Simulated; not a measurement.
Program: an electronic-structure code.

Input file:

```yaml
accuracy: low
crystal:
  lattice:
    - [-3.957304, -2.28475, 5.360265]
    - [3.957304, -2.28475, 5.360265]
    - [0.0, 4.569501, 5.360265]
  atoms:
    - { symbol: Cs, position: [0.27361239, 0.23760085, 0.20415101] }
    - { symbol: Br, position: [0.00706837, -0.02092879, 0.00963407] }
    - { symbol: F, position: [1.0454351, -0.00996282, 0.73525629] }
    - { symbol: F, position: [0.71622012, 1.00848786, 0.06512077] }
    - { symbol: F, position: [0.07469258, 0.68853048, 1.05000345] }
    - { symbol: F, position: [0.55230283, 0.41687358, 0.76139771] }
    - { symbol: F, position: [0.76246652, 0.45589305, 0.3886997] }
    - { symbol: F, position: [0.50051744, 0.79828421, 0.48028072] }
    - { symbol: Cs, position: [0.73993027, 0.73356347, 0.79218422] }
    - { symbol: Br, position: [0.48066944, 0.53908423, 0.49088848] }
    - { symbol: F, position: [0.46268806, 0.63444955, 0.2186161] }
    - { symbol: F, position: [0.19475732, 0.65208403, 0.58491001] }
    - { symbol: F, position: [0.46876071, 0.26403623, 0.54381475] }
    - { symbol: F, position: [-0.02519424, 0.96119018, 0.29988245] }
    - { symbol: F, position: [0.26985916, -0.01860826, 0.94256172] }
    - { symbol: F, position: [0.9343279, 0.27410654, -0.04710411] }
basis:
  ecutwfc: 420.0
kpoints:
  mp_grid: { grid: [2, 2, 2] }
hamiltonian:
  xc: lda
scf:
  occupations: { method: fermi_dirac, width: 0.05 }
  lower_state_search: "off"
  max_iter: 88
md:
  timestep: 2
  n_steps: 25
  ensemble: nvt
  temperature: 650.0
  initial_velocities: maxwell_boltzmann
  seed: 395637
  friction: 0.01
```

Command:

```bash
$ dft run input.yaml --threads 1 --pin off --max-ram 3072MiB --backend cpu --events-out ev --progress --plain --runs-dir out
```

Question: Does this input run?

Answer: The input was rejected before any iteration.

```
Error: YAML parse error: error: line 37 column 13: unknown variant `nvt`, expected one of nve, nve_milne, nvt_langevin, nvt_nose_hoover, npt_langevin
  --> <input>:37:13
   |
35 |   timestep: 2
36 |   n_steps: 25
37 |   ensemble: nvt
   |             ^ unknown variant `nvt`, expected one of nve, nve_milne, nvt_langevin, nvt_nose_hoover, npt_langevin
38 |   temperature: 650.0
39 |   initial_velocities: maxwell_boltzmann
```

Cost: the LDA dynamics run behind this (16 atoms in its input) lasted 0.02 s of wall time on one thread of Intel Xeon Platinum 8488C (Sapphire Rapids). The host was shared, so the time is rough. The program was a development build.
